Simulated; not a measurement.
# CdS: elastic constants, part 2 of 4

How stiff is the crystal, and how unevenly? Runs: cell and atoms relaxed (PAW); elastic constants (PAW); reference run (PAW); in-plane strain -0.02, out-of-plane length and atoms relaxed (PAW); in-plane strain -0.01, out-of-plane length and atoms relaxed (PAW); in-plane strain -0.005, out-of-plane length and atoms relaxed (PAW); in-plane strain +0.005, out-of-plane length and atoms relaxed (PAW); in-plane strain +0.01, out-of-plane length and atoms relaxed (PAW); in-plane strain +0.02, out-of-plane length and atoms relaxed (PAW).

DFT r²SCAN.

## Step 4: Elastic constants, PAW

Input file input.yaml:

```yaml
crystal:
  lattice:
    - [2.72688099035, 2.72688099035, 0.0]
    - [-2.72688099035, 2.72688099035, 0.0]
    - [0.0, 2.72688099035, 2.72688099035]
  atoms:
    - { symbol: Cd, position: [0.0, 0.0, 0.0] }
    - { symbol: S, position: [0.5, 0.5, 0.0] }
kpoints:
  mp_grid: { grid: [8, 8, 8] }
scf:
  occupations: { method: fixed }
hamiltonian:
  xc: r2scan
  pseudopotentials: { kind: paw }
elastic:
  mode: relaxed_ion
  stencil: two_point
  amplitude: 0.005
```

Started as:

```sh
$ dft run input.yaml --threads 1 --pin off --max-ram 3072MiB --backend cpu --events-out ev --progress --plain --runs-dir out
```

Output:

```text
Engine: dft
Pseudopotentials: kind: paw
Pseudopotential: Cd, paw, valence charge 20, recommended cutoff 500 eV (meta_gga), Cd.paw
Pseudopotential: S, paw, valence charge 6, recommended cutoff 500 eV (meta_gga), S.paw
Functional definition: r2SCAN
  parameter k0 = 0.174
  parameter k1 = 0.065
  parameter a1 = 4.9479
  exchange = r2scan_x(k0 = k0, k1 = k1, a1 = a1)
  correlation = r2scan_c
Crystal: 2 atoms, lattice volume = 40.554 Å³
Basis set: ecut = 500 eV, 965 PW (Γ), exchange–correlation on 120×120×120 points (64 copies of the dense FFT grid, shifted against one another)
Bands: 17, of which v1, the nominal top of the filled ones, is band 13 counted from 1 (12 counted from 0)
Symmetry: 48 space group operations
Space group: Fm-3m (ITA 225), of the structure as read, at distance tolerance 3.4e-5 Å
k-points: 29 of 512
Non-local potential: Cd, projectors of the file, l = 0: 3, l = 1: 2, l = 2: 2, l = 3: 1
Non-local potential: S, projectors of the file, l = 0: 2, l = 1: 2, l = 2: 2
PAW form: soft (Blöchl's): semilocal exchange-correlation on the pseudo side does not see the compensation charge
PAW frozen core: Cd, regenerated for the run's functional (the file was generated under x = pbe(κ = 0.804, μ = 0.2195149727645171), c = pbe(β = 0.06672455060314922))
PAW frozen core: S, regenerated for the run's functional (the file was generated under x = pbe(κ = 0.804, μ = 0.2195149727645171), c = pbe(β = 0.06672455060314922))
PAW one-centre angular grid: Cd, 590 points (default); XC on 160 Gauss nodes
PAW one-centre angular grid: S, 302 points (default); XC on 160 Gauss nodes
Initial density: superposition of atomic densities (neutral atoms: chi_scale 0, normalization atom), corrected by the library's trained network
Initial wavefunctions: pseudopotential atomic-orbital guess
Functional: x = r2scan, c = r2scan; τ floored in thin density (d = 2e-4 eV/Å³)
SCF iter   1: F=—  HF=-9175.439983 eV  |F-HF|=—  |Δ(HF+E_count)|=         —  Δρ=7.57e-3  dr2=1.29e-2  dr2_τ=1.69e-2  ethr=1.77e-3  ⟨swp⟩=4.8  Hψ=2121  notcnv=0  defer=50
preconditioner: auto → none  [insulator: Δε(μ)=0.727 eV  Ē_g=13.346 eV  n_scr=14 (ndim 8)  ℏωp=24.7 eV  f_vac=0.005  ε∞_Penn≈4.4]
SCF iter   2: F=—  HF=-9175.453408 eV  |F-HF|=—  |Δ(HF+E_count)|=   1.34e-2  Δρ=3.76e-3  dr2=2.45e-3  dr2_τ=5.10e-4  ethr=4.96e-5  ⟨swp⟩=2.9  Hψ=1145  notcnv=0  defer=53
SCF iter   3: F=—  HF=-9175.454666 eV  |F-HF|=—  |Δ(HF+E_count)|=   1.26e-3  Δρ=9.30e-4  dr2=2.40e-4  dr2_τ=9.23e-6  ethr=9.44e-6  ⟨swp⟩=2.8  Hψ=803  notcnv=0  defer=54
SCF iter   4: F=—  HF=-9175.454646 eV  |F-HF|=—  |Δ(HF+E_count)|=   1.95e-5  Δρ=1.67e-4  dr2=1.21e-5  dr2_τ=1.49e-6  ethr=9.23e-7  ⟨swp⟩=2.0  Hψ=932  notcnv=0  defer=53
SCF iter   5: F=—  HF=-9175.454662 eV  |F-HF|=—  |Δ(HF+E_count)|=   1.53e-5  Δρ=3.94e-5  dr2=3.57e-7  dr2_τ=3.28e-8  ethr=4.67e-8  ⟨swp⟩=2.0  Hψ=725  notcnv=0
SCF iter   6: F=—  HF=-9175.454643 eV  |F-HF|=—  |Δ(HF+E_count)|=   1.84e-5  Δρ=1.34e-5  dr2=8.86e-8  dr2_τ=2.56e-9  ethr=1.37e-9  ⟨swp⟩=2.0  Hψ=754  notcnv=0
SCF iter   7: F=—  HF=-9175.454643 eV  |F-HF|=—  |Δ(HF+E_count)|=   7.80e-9  Δρ=3.25e-6  dr2=5.04e-9  dr2_τ=1.34e-10  ethr=3.41e-10  ⟨swp⟩=2.0  Hψ=676  notcnv=0
SCF iter   8: F=—  HF=-9175.454643 eV  |F-HF|=—  |Δ(HF+E_count)|=  5.28e-10  Δρ=3.29e-7  dr2=4.87e-11  dr2_τ=1.05e-12  ethr=1.94e-11  ⟨swp⟩=2.0  Hψ=754  notcnv=0
SCF iter   9: F=—  HF=-9175.454643 eV  |F-HF|=—  |Δ(HF+E_count)|=    0.00e0  Δρ=2.73e-8  dr2=2.76e-13  dr2_τ=3.79e-14  ethr=1.87e-13 (applied; sched 1.00e-12)  ⟨swp⟩=2.0  Hψ=870  notcnv=0
SCF iter  10: F=-9175.454643 eV  HF=-9175.454643 eV  |F-HF|=7.28e-12  |Δ(HF+E_count)|=  3.64e-12  Δρ=1.92e-9  dr2=6.79e-16  dr2_τ=2.05e-16  ethr=1.00e-12  ⟨swp⟩=5.2  Hψ=2087  notcnv=0
SCF 1 converged in 10 iterations: F = -9175.454643 eV  dr2 = 6.79e-16
Initial density: handed on by an earlier stage of this run
Initial wavefunctions: those handed on with the density
iter 1 solved again at ethr=1.00e-12 eV; its pass at ethr=3.10e-3 eV (dr2=2.08e-14 eV) is discarded
SCF iter   1: F=—  HF=-9175.454643 eV  |F-HF|=—  |Δ(HF+E_count)|=         —  Δρ=2.00e-9  dr2=6.71e-16  dr2_τ=2.09e-16  ethr=1.00e-12  ⟨swp⟩=2.7  Hψ=2430  notcnv=0
preconditioner: auto → none  [insulator: Δε(μ)=0.753 eV  Ē_g=13.320 eV  n_scr=14 (ndim 8)  ℏωp=24.7 eV  f_vac=0.004  ε∞_Penn≈4.4]
SCF iter   2: F=-9175.454643 eV  HF=-9175.454643 eV  |F-HF|=1.82e-12  |Δ(HF+E_count)|=  1.82e-12  Δρ=6.41e-10  dr2=1.05e-16  dr2_τ=1.22e-17  ethr=1.00e-12  ⟨swp⟩=3.9  Hψ=1447  notcnv=0
SCF 2 converged in 2 iterations: F = -9175.454643 eV  dr2 = 1.05e-16
Crystal: 2 atoms, lattice volume = 40.351 Å³
Symmetry: 16 space group operations
k-points: 59 of 512
iter 1 solved again at ethr=1.03e-7 eV; its pass at ethr=3.10e-3 eV (dr2=2.69e-5 eV) is discarded
SCF iter   1: F=—  HF=-9175.452937 eV  |F-HF|=—  |Δ(HF+E_count)|=         —  Δρ=2.90e-4  dr2=1.97e-5  dr2_τ=1.16e-3  ethr=1.03e-7  ⟨swp⟩=3.1  Hψ=5601  notcnv=0  defer=116
preconditioner: auto → none  [insulator: Δε(μ)=0.709 eV  Ē_g=13.346 eV  n_scr=14 (ndim 8)  ℏωp=24.8 eV  f_vac=0.004  ε∞_Penn≈4.5]
SCF iter   2: F=—  HF=-9175.454227 eV  |F-HF|=—  |Δ(HF+E_count)|=   1.29e-3  Δρ=1.79e-4  dr2=1.47e-5  dr2_τ=7.87e-7  ethr=7.56e-8  ⟨swp⟩=2.5  Hψ=1927  notcnv=0  defer=115
SCF iter   3: F=—  HF=-9175.454221 eV  |F-HF|=—  |Δ(HF+E_count)|=   6.07e-6  Δρ=8.13e-5  dr2=2.27e-6  dr2_τ=1.59e-7  ethr=5.67e-8  ⟨swp⟩=2.9  Hψ=1504  notcnv=0  defer=9
SCF iter   4: F=—  HF=-9175.454213 eV  |F-HF|=—  |Δ(HF+E_count)|=   8.03e-6  Δρ=1.33e-5  dr2=3.01e-8  dr2_τ=7.16e-9  ethr=8.72e-9  ⟨swp⟩=2.0  Hψ=1534  notcnv=0  defer=1
SCF iter   5: F=—  HF=-9175.454213 eV  |F-HF|=—  |Δ(HF+E_count)|=   3.49e-8  Δρ=3.87e-6  dr2=8.26e-9  dr2_τ=3.79e-10  ethr=1.16e-10  ⟨swp⟩=2.0  Hψ=1770  notcnv=0  defer=1
SCF iter   6: F=—  HF=-9175.454213 eV  |F-HF|=—  |Δ(HF+E_count)|=   1.76e-9  Δρ=2.46e-6  dr2=1.54e-9  dr2_τ=3.28e-11  ethr=3.18e-11  ⟨swp⟩=2.5  Hψ=1418  notcnv=0  defer=1
SCF iter   7: F=—  HF=-9175.454213 eV  |F-HF|=—  |Δ(HF+E_count)|=  3.24e-10  Δρ=8.15e-7  dr2=2.07e-10  dr2_τ=4.48e-12  ethr=5.91e-12  ⟨swp⟩=2.2  Hψ=1426  notcnv=0  defer=1
SCF iter   8: F=—  HF=-9175.454213 eV  |F-HF|=—  |Δ(HF+E_count)|=  1.09e-11  Δρ=1.66e-7  dr2=1.03e-11  dr2_τ=2.27e-13  ethr=7.94e-13 (applied; sched 1.00e-12)  ⟨swp⟩=2.9  Hψ=1791  notcnv=0  defer=1
SCF iter   9: F=—  HF=-9175.454213 eV  |F-HF|=—  |Δ(HF+E_count)|=  3.64e-12  Δρ=5.62e-8  dr2=1.07e-12  dr2_τ=2.29e-14  ethr=3.94e-14 (applied; sched 1.00e-12)  ⟨swp⟩=2.3  Hψ=1287  notcnv=0  defer=1
SCF iter  10: F=-9175.454213 eV  HF=-9175.454213 eV  |F-HF|=1.82e-12  |Δ(HF+E_count)|=    0.00e0  Δρ=6.84e-10  dr2=1.45e-16  dr2_τ=4.68e-17  ethr=1.00e-12  ⟨swp⟩=2.8  Hψ=3599  notcnv=0
SCF 3 converged in 10 iterations: F = -9175.454213 eV  dr2 = 1.45e-16
Crystal: 2 atoms, lattice volume = 40.756 Å³
Basis set: ecut = 500 eV, 1013 PW (Γ), exchange–correlation on 120×120×120 points (64 copies of the dense FFT grid, shifted against one another)
iter 1 solved again at ethr=9.25e-11 eV; its pass at ethr=3.10e-3 eV (dr2=2.40e-8 eV) is discarded
SCF iter   1: F=—  HF=-9175.454206 eV  |F-HF|=—  |Δ(HF+E_count)|=         —  Δρ=1.01e-5  dr2=2.95e-8  dr2_τ=1.95e-7  ethr=9.25e-11  ⟨swp⟩=2.9  Hψ=5358  notcnv=0  defer=63
preconditioner: auto → none  [insulator: Δε(μ)=0.731 eV  Ē_g=13.296 eV  n_scr=14 (ndim 8)  ℏωp=24.7 eV  f_vac=0.004  ε∞_Penn≈4.4]
SCF iter   2: F=—  HF=-9175.454206 eV  |F-HF|=—  |Δ(HF+E_count)|=   6.68e-7  Δρ=5.06e-6  dr2=6.55e-9  dr2_τ=1.38e-9  ethr=9.25e-11  ⟨swp⟩=2.2  Hψ=1784  notcnv=0  defer=63
SCF iter   3: F=—  HF=-9175.454206 eV  |F-HF|=—  |Δ(HF+E_count)|=   6.50e-9  Δρ=1.99e-6  dr2=6.22e-10  dr2_τ=3.44e-10  ethr=2.52e-11  ⟨swp⟩=2.1  Hψ=1516  notcnv=0  defer=63
SCF iter   4: F=—  HF=-9175.454206 eV  |F-HF|=—  |Δ(HF+E_count)|=   3.94e-9  Δρ=5.19e-7  dr2=3.20e-11  dr2_τ=2.75e-11  ethr=2.39e-12  ⟨swp⟩=2.2  Hψ=1532  notcnv=0  defer=63
SCF iter   5: F=—  HF=-9175.454206 eV  |F-HF|=—  |Δ(HF+E_count)|=  2.98e-10  Δρ=1.30e-7  dr2=6.36e-12  dr2_τ=1.03e-12  ethr=1.23e-13 (applied; sched 1.00e-12)  ⟨swp⟩=2.1  Hψ=1456  notcnv=0  defer=63
SCF iter   6: F=—  HF=-9175.454206 eV  |F-HF|=—  |Δ(HF+E_count)|=  1.09e-11  Δρ=2.12e-8  dr2=1.03e-13  dr2_τ=1.80e-14  ethr=2.45e-14 (applied; sched 1.00e-12)  ⟨swp⟩=2.0  Hψ=1534  notcnv=0  defer=63
SCF iter   7: F=-9175.454206 eV  HF=-9175.454206 eV  |F-HF|=3.64e-12  |Δ(HF+E_count)|=  3.64e-12  Δρ=4.83e-9  dr2=1.13e-14  dr2_τ=5.83e-16  ethr=1.00e-12  ⟨swp⟩=4.0  Hψ=3259  notcnv=0
SCF 4 converged in 7 iterations: F = -9175.454206 eV  dr2 = 1.13e-14
Crystal: 2 atoms, lattice volume = 40.553 Å³
Basis set: ecut = 500 eV, 989 PW (Γ), exchange–correlation on 120×120×120 points (64 copies of the dense FFT grid, shifted against one another)
Symmetry: 8 space group operations
k-points: 95 of 512
iter 1 solved again at ethr=4.67e-8 eV; its pass at ethr=3.10e-3 eV (dr2=1.21e-5 eV) is discarded
SCF iter   1: F=—  HF=-9175.454221 eV  |F-HF|=—  |Δ(HF+E_count)|=         —  Δρ=2.29e-4  dr2=1.47e-5  dr2_τ=3.50e-4  ethr=4.67e-8  ⟨swp⟩=3.2  Hψ=8932  notcnv=0  defer=188
preconditioner: auto → none  [insulator: Δε(μ)=0.744 eV  Ē_g=13.320 eV  n_scr=14 (ndim 8)  ℏωp=24.7 eV  f_vac=0.004  ε∞_Penn≈4.4]
SCF iter   2: F=—  HF=-9175.454536 eV  |F-HF|=—  |Δ(HF+E_count)|=   3.15e-4  Δρ=9.75e-5  dr2=4.30e-6  dr2_τ=3.86e-7  ethr=4.67e-8  ⟨swp⟩=2.0  Hψ=3023  notcnv=0  defer=189
SCF iter   3: F=—  HF=-9175.454528 eV  |F-HF|=—  |Δ(HF+E_count)|=   7.94e-6  Δρ=2.61e-5  dr2=1.09e-7  dr2_τ=2.19e-8  ethr=1.65e-8  ⟨swp⟩=2.0  Hψ=2460  notcnv=0  defer=10
SCF iter   4: F=—  HF=-9175.454524 eV  |F-HF|=—  |Δ(HF+E_count)|=   4.43e-6  Δρ=1.05e-5  dr2=1.70e-8  dr2_τ=1.47e-9  ethr=4.18e-10  ⟨swp⟩=2.0  Hψ=2305  notcnv=0  defer=1
SCF iter   5: F=—  HF=-9175.454524 eV  |F-HF|=—  |Δ(HF+E_count)|=   1.21e-8  Δρ=9.57e-7  dr2=2.42e-10  dr2_τ=1.80e-11  ethr=6.52e-11  ⟨swp⟩=2.0  Hψ=2463  notcnv=0  defer=1
SCF iter   6: F=—  HF=-9175.454524 eV  |F-HF|=—  |Δ(HF+E_count)|=  1.82e-12  Δρ=5.27e-7  dr2=8.39e-11  dr2_τ=4.74e-12  ethr=9.30e-13 (applied; sched 1.00e-12)  ⟨swp⟩=2.0  Hψ=2415  notcnv=0  defer=1
SCF iter   7: F=—  HF=-9175.454524 eV  |F-HF|=—  |Δ(HF+E_count)|=  1.09e-11  Δρ=2.48e-7  dr2=1.49e-11  dr2_τ=1.03e-12  ethr=3.23e-13 (applied; sched 1.00e-12)  ⟨swp⟩=2.3  Hψ=2538  notcnv=0  defer=1
SCF iter   8: F=—  HF=-9175.454524 eV  |F-HF|=—  |Δ(HF+E_count)|=  1.82e-12  Δρ=7.21e-8  dr2=1.29e-12  dr2_τ=8.48e-14  ethr=5.74e-14 (applied; sched 1.00e-12)  ⟨swp⟩=2.1  Hψ=2002  notcnv=0  defer=1
SCF iter   9: F=—  HF=-9175.454524 eV  |F-HF|=—  |Δ(HF+E_count)|=    0.00e0  Δρ=2.10e-8  dr2=1.06e-13  dr2_τ=8.15e-15  ethr=4.95e-15 (applied; sched 1.00e-12)  ⟨swp⟩=2.1  Hψ=2048  notcnv=0  defer=1
SCF iter  10: F=-9175.454524 eV  HF=-9175.454524 eV  |F-HF|=1.82e-12  |Δ(HF+E_count)|=  3.64e-12  Δρ=6.25e-10  dr2=1.58e-16  dr2_τ=1.76e-17  ethr=1.00e-12  ⟨swp⟩=4.0  Hψ=4902  notcnv=0
SCF 5 converged in 10 iterations: F = -9175.454524 eV  dr2 = 1.58e-16
iter 1 solved again at ethr=1.31e-11 eV; its pass at ethr=3.10e-3 eV (dr2=3.41e-9 eV) is discarded
SCF iter   1: F=—  HF=-9175.454523 eV  |F-HF|=—  |Δ(HF+E_count)|=         —  Δρ=4.89e-6  dr2=3.43e-9  dr2_τ=1.30e-8  ethr=1.31e-11  ⟨swp⟩=3.0  Hψ=8818  notcnv=0  defer=105
preconditioner: auto → none  [insulator: Δε(μ)=0.742 eV  Ē_g=13.320 eV  n_scr=14 (ndim 8)  ℏωp=24.7 eV  f_vac=0.004  ε∞_Penn≈4.4]
SCF iter   2: F=—  HF=-9175.454524 eV  |F-HF|=—  |Δ(HF+E_count)|=   6.62e-8  Δρ=2.20e-6  dr2=5.56e-10  dr2_τ=6.99e-10  ethr=1.31e-11  ⟨swp⟩=2.0  Hψ=2855  notcnv=0  defer=105
SCF iter   3: F=—  HF=-9175.454524 eV  |F-HF|=—  |Δ(HF+E_count)|=   3.45e-9  Δρ=1.36e-6  dr2=8.22e-11  dr2_τ=2.45e-10  ethr=2.14e-12  ⟨swp⟩=2.0  Hψ=2067  notcnv=0  defer=105
SCF iter   4: F=—  HF=-9175.454524 eV  |F-HF|=—  |Δ(HF+E_count)|=   2.72e-9  Δρ=2.41e-7  dr2=1.29e-11  dr2_τ=1.57e-12  ethr=3.16e-13 (applied; sched 1.00e-12)  ⟨swp⟩=2.0  Hψ=2493  notcnv=0  defer=105
SCF iter   5: F=—  HF=-9175.454524 eV  |F-HF|=—  |Δ(HF+E_count)|=  1.09e-11  Δρ=7.24e-8  dr2=2.78e-12  dr2_τ=1.50e-13  ethr=4.95e-14 (applied; sched 1.00e-12)  ⟨swp⟩=2.6  Hψ=2984  notcnv=0  defer=105
SCF iter   6: F=—  HF=-9175.454524 eV  |F-HF|=—  |Δ(HF+E_count)|=    0.00e0  Δρ=3.39e-8  dr2=3.37e-13  dr2_τ=6.52e-14  ethr=1.07e-14 (applied; sched 1.00e-12)  ⟨swp⟩=2.0  Hψ=1865  notcnv=0  defer=105
SCF iter   7: F=-9175.454524 eV  HF=-9175.454524 eV  |F-HF|=1.82e-12  |Δ(HF+E_count)|=  1.82e-12  Δρ=4.14e-9  dr2=4.21e-15  dr2_τ=7.05e-16  ethr=1.00e-12  ⟨swp⟩=4.0  Hψ=5320  notcnv=0
SCF 6 converged in 7 iterations: F = -9175.454524 eV  dr2 = 4.21e-15
SCF converged after 2 iterations
Free energy (F): -9175.454643 eV
Harris-Foulkes:  -9175.454643 eV  (|F-HF|=1.82e-12)
Internal energy: -9175.454643 eV  (E = F + TS)
E sigma→0 (E₀):  -9175.454643 eV
Fermi energy:    9.603910 eV
--- Per-component energies (eV) ---
  E_band       = -463.232425
  E_kinetic    = 612.340452
  E_local      = -3527.163337  (includes V_loc(G=0)·N_el)
  E_nonlocal   = 64.174923
  E_hartree    = 1637.128960
  E_xc         = -260.111798
  E_vxc        = -339.836364  (∫ρ·V_xc dr)
  E_paw        = -4716.886926  (= ΣΔE_a)
  E_vpaw       = -568.336197  (= ΣTr[D̂ρ^β])
  E_aug_tail   = 0.000007  (compensation charges beyond the density's cutoff)
  E_vtau       = 21.330171  (kinetic-family band-sum trace: ∫τ·v_τ [+ j·A + Jᵃ·Aᵃ] dr)
  E_ewald      = -2984.262386
  E_core_change = -0.674537  (= ΣΔE_core)
  E_smearing   = -0.000000  (= −TS)
  E_closure    = 0.000000  (closes the sum)
  Σ components = -9175.454643   (vs F -9175.454643, Δ=0.00e0)
--- Forces (eV/Å), atoms counted from 1 ---
  atom   1  Cd     0.00000000    -0.00000000    -0.00000000
  atom   2  S      0.00000000    -0.00000000     0.00000000
  max |Σ_I F_I| component: 2.41e-29 eV/Å
--- Stress (GPa, compression-positive) ---
       -0.011017       0.000000       0.000000
        0.000000      -0.011017       0.000000
        0.000000       0.000000      -0.011017
  P = ⅓ Tr σ = -0.0110 GPa (-0.110 kbar)
--- Band table (eV; the first three rows and the last of 29) ---
  k-point 0: bands = ["-94.7768", "-54.9461", "-54.9461", "-54.9461", "-3.7278", "1.7024", "1.7024", "1.7024", "1.7067", "1.7067", "8.8208", "8.8208", "8.8208", "11.2069", "19.2810", "19.2810", "19.2810"]
  k-point 1: bands = ["-94.7769", "-54.9463", "-54.9462", "-54.9462", "-3.5509", "1.6015", "1.6799", "1.7226", "1.7304", "1.7304", "7.9593", "8.6375", "8.6375", "12.6566", "18.1811", "18.2747", "19.0986"]
  k-point 2: bands = ["-94.7768", "-54.9469", "-54.9464", "-54.9464", "-3.1609", "1.5574", "1.6254", "1.7610", "1.8125", "1.8125", "6.9779", "8.1541", "8.1541", "13.1965", "16.9153", "16.9745", "19.4735"]
  k-point 28: bands = ["-94.7768", "-54.9472", "-54.9472", "-54.9468", "-2.6569", "1.5504", "1.7054", "1.7054", "1.9719", "2.5142", "6.3157", "6.3157", "6.7984", "13.4925", "17.0292", "17.7829", "17.7829"]
--- Elastic constants: 2 strain directions × 2 members + reference (group order 48) ---
  dense FFT box of the reference and of every strained cell: 30×30×30
  strains applied: 11, 23; error gains: componentwise 1.00 (the most a stress slope's error grows in a printed constant), spectral 1.73 (1 for all six strains in a standard setting)
  C = ∂σ_k/∂η_j (tension-positive GPa; Voigt order 11 22 33 23 13 12):
       136.754     55.169     55.169      0.000      0.000     -0.000
        55.169    136.754     55.169      0.000      0.000     -0.000
        55.169     55.169    136.754      0.000      0.000     -0.000
         0.000      0.000      0.000     37.330     -0.000     -0.000
         0.000      0.000     -0.000      0.000     37.330      0.000
        -0.000      0.000     -0.000      0.000      0.000     37.330
  reference stress σ⁰ (GPa):      0.011      0.011      0.011     -0.000     -0.000      0.000
  C* (energy form; C + prestress term) asymmetry max|C*_kj − C*_jk| = 7.105e-15 GPa — a small one proves nothing (zero by symmetry where the batch's group is 432, −43m or m−3m); a large one is finite-difference/SCF noise where every solve meets its electron count
  moduli (Voigt/Reuss/Hill, GPa): K = 82.36/82.36/82.36   G = 38.72/38.64/38.68   E = 100.33   ν = 0.297
  mechanically stable: yes (min eigenvalue of sym C = 37.33 GPa)
  strain η (Voigt 11):  stress-route row diagonal C_11 = 136.75 GPa, energy-path curvature d²(F+E_count+ΔE)/dδ²/Ω₀ = 136.72 GPa
         δ    σ_11 (GPa)             F (eV)   n_scf  n_hpsi   n_pw
    -5.000e-3      -0.6940       -9175.4542128      10   22703   1036   relax 0 steps, max|allowed force component| 2.96e-31 eV/Å
     5.000e-3       0.6736       -9175.4542062       7   17275   1056   relax 0 steps, max|allowed force component| 9.86e-32 eV/Å
  strain η (Voigt 23):  stress-route row diagonal C_44 = 37.33 GPa, energy-path curvature d²(F+E_count+ΔE)/dδ²/Ω₀ = 37.33 GPa
         δ    σ_23 (GPa)             F (eV)   n_scf  n_hpsi   n_pw
    -5.000e-3      -0.1867       -9175.4545235      10   34442   1048   relax 0 steps, max|allowed force component| 2.16e-30 eV/Å
     5.000e-3       0.1867       -9175.4545235       7   27748   1048   relax 0 steps, max|allowed force component| 7.89e-31 eV/Å
```

Wall time 23 s (1 thread of Intel Xeon 6975P-C (Granite Rapids), shared host); peak memory 0.54 GiB.

C in GPa (Voigt order xx, yy, zz, yz, xz, xy):

```
136.8  55.2  55.2   0.0   0.0   0.0
 55.2 136.8  55.2   0.0   0.0   0.0
 55.2  55.2 136.8   0.0   0.0   0.0
  0.0   0.0   0.0  37.3   0.0   0.0
  0.0   0.0   0.0   0.0  37.3   0.0
  0.0   0.0   0.0   0.0   0.0  37.3
```

## Step 5: Reference run, fine mesh, PAW

Edit input.yaml of step 4 so:

```diff
@@ -15,5 +15,12 @@
   pseudopotentials: { kind: paw }
-elastic:
-  mode: relaxed_ion
-  stencil: two_point
-  amplitude: 0.005
+output:
+  forces: true
+  stress: true
+  eigenvalues: true
+  eigenstates:
+    nscf_kmesh: { grid: [12, 12, 12] }
+    de_dk: true
+    e_range: [-9, 10.75316242902]
+checkpoint:
+  write: ck
+  write_wavefunctions: false
```

Started as:

```sh
$ dft run input.yaml --threads 1 --pin off --max-ram 3072MiB --backend cpu --events-out ev --progress --plain --runs-dir out
```

Output, shortened:

```text
[...]
[... 4 set-up lines as earlier in the session ...]
[...]
Crystal: 2 atoms, lattice volume = 40.554 Å³
Basis set: ecut = 500 eV, 965 PW (Γ), exchange–correlation on 120×120×120 points (64 copies of the dense FFT grid, shifted against one another)
[...]
  P = ⅓ Tr σ = -0.0110 GPa (-0.110 kbar)
--- Band table (eV; the first three rows and the last of 29) ---
  k-point 0: bands = ["-94.7768", "-54.9461", "-54.9461", "-54.9461", "-3.7278", "1.7024", "1.7024", "1.7024", "1.7067", "1.7067", "8.8208", "8.8208", "8.8208", "11.2069", "19.2810", "19.2810", "19.2810"]
[...]
--- Fermi surface from the table of eigenstates not read: on its mesh, or on one of the eight of every second point, the electrons fill whole bands (an insulator's do; a metal wants a denser output.eigenstates.nscf_kmesh) ---
```

It took 4 s on 1 thread of Intel Xeon 6975P-C (Granite Rapids), shared host; peak memory 0.48 GiB.

(Part 2 of 4 ends here.)
